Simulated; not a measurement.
# Ti (P6/mmm): test of the smearing width

How much does the smearing width move the energy of Ti (P6/mmm)? Wanted for Ti (P6/mmm): a test of the smearing width.

Computed with an electronic-structure code, driven from Python. Level of theory: DFT PBEsol, plane waves, PAW.

## (1) The system

Symmetry: P6/mmm, No. 191, hexagonal system. The conventional cell has a = 4.600 Å, b = 4.600 Å, c = 2.820 Å, α = 90.00°, β = 90.00°, γ = 120.00°. Around Ti (site symmetry 6/mmm) lie 14 Ti at 2.82 to 3.01 Å. Ti (site symmetry -6m2) has 11 Ti at 2.66 to 3.01 Å as nearest neighbours.

No structure file is read: the coordinates are typed or built in the script.

## (2) Script

The input, ti_smear.py:

```python
"""Smearing width test for Ti."""

import warnings

import dft

warnings.simplefilter("ignore", dft.DeckWarning)

lattice = dft.Lattice.of(
    (4.6, 0.0, 0.0),
    (-2.3, 3.98371686, 0.0),
    (0.0, 0.0, 2.82),
)
sites = [
    ("Ti", (0.0, 0.0, 0.0)),
    ("Ti", (1 / 3, 2 / 3, 0.5)),
    ("Ti", (2 / 3, 1 / 3, 0.5)),
]
ti = dft.Crystal(lattice=lattice)
for symbol, position in sites:
    ti = ti.atom(symbol, position)

job = (
    ti.calculation()
    .functional("pbesol")
    .pseudopotentials("paw")
    .basis(550)
    .kpoints(7, 7, 10)
)

rows = []
for value in [0.25, 0.15, 0.1, 0.05, 0.025]:
    data = job.occupations("cold", width=value).run().report
    rows.append((value, data["free_energy_ev"] / len(data["lattice"]["sites"]), data["n_iterations"], data["n_kpoints"]))

print("  width (eV)   F/atom (eV)    iterations      k-points")
for row in rows:
    print(f"{str(row[0]):>12s}  {row[1]:12.5f}  {row[2]:12d}  {row[3]:12d}")

# the last row is the reference
for row in rows[:-1]:
    shift = 1000 * (row[1] - rows[-1][1])
    print(f"{row[0]}: {shift:+.2f} meV/atom" + ("  (within 5 meV)" if abs(shift) < 5 else ""))
```

## (3) What the engine is handed

The engine receives this input (first run):

```yaml
crystal:
  lattice:
    - [4.6, 0.0, 0.0]
    - [-2.3, 3.98371686, 0.0]
    - [0.0, 0.0, 2.82]
  atoms:
    - { symbol: Ti, position: [0.0, 0.0, 0.0] }
    - { symbol: Ti, position: [0.3333333333333333, 0.6666666666666666, 0.5] }
    - { symbol: Ti, position: [0.6666666666666666, 0.3333333333333333, 0.5] }
basis:
  ecutwfc: 550.0
kpoints:
  mp_grid:
    grid: [7, 7, 10]
hamiltonian:
  xc: pbesol
  pseudopotentials:
    kind: paw
scf:
  occupations:
    method: cold
    width: 0.25
```

## (4) Running it

The run is started by

```sh
python ti_smear.py
```

What it wrote:

```text
  width (eV)   F/atom (eV)    iterations      k-points
        0.25   -2473.89843             7            48
        0.15   -2473.89979             7            48
         0.1   -2473.89956             7            48
        0.05   -2473.89939             7            48
       0.025   -2473.89942             6            48
0.25: +0.99 meV/atom  (within 5 meV)
0.15: -0.37 meV/atom  (within 5 meV)
0.1: -0.14 meV/atom  (within 5 meV)
0.05: +0.02 meV/atom  (within 5 meV)
```

It took 14 s on 1 thread of Arm Neoverse V2, shared host; peak memory 0.4 GiB.

## (5) Inputs of later runs

The engine's inputs for some of the other runs:

Run 2, against run 1:

```diff
@@ -22 +22 @@
-    width: 0.25
+    width: 0.15
```

Run 3, against run 1:

```diff
@@ -22 +22 @@
-    width: 0.25
+    width: 0.1
```

Run 4, against run 1:

```diff
@@ -22 +22 @@
-    width: 0.25
+    width: 0.05
```

## (6) The engine's runs

From the records of these 5 runs:

```
run  width (eV)  energy from run 5 (meV/atom)  the same at zero width (meV/atom)  SCF cycles  CPU time (s)
  1        0.25                          0.99                              -1.92           7           2.8
  2        0.15                         -0.37                              -0.31           7           2.6
  3         0.1                         -0.14                               0.03           7           2.6
  4        0.05                          0.02                              -0.06           7           2.6
  5       0.025                          0.00                               0.00           6           2.4
```

Energies are free energies F = E - TS of the smeared occupations. 

## (7) Results

| quantity | value |
| --- | --- |
| runs compared | 5 |
| last run but one, from the last | +0.02 meV/atom |
| within 5 meV/atom of the last run from | 0.25 |

What this shows: Going from 0.025 to 0.25 eV changes F by +1.0 meV an atom. This scheme is built to cancel the term in the square of the width, so the shifts stay small and are partly the mesh's error. Caveats:
- The mesh is modest for a metal, so energies can be off by several to tens of meV an atom and pressures by half a GPa or more; differences at equal mesh fare better.
- The narrowest width needs the finest mesh, so the last row is no converged reference.
- This isn't the structure that Ti takes at ambient conditions.
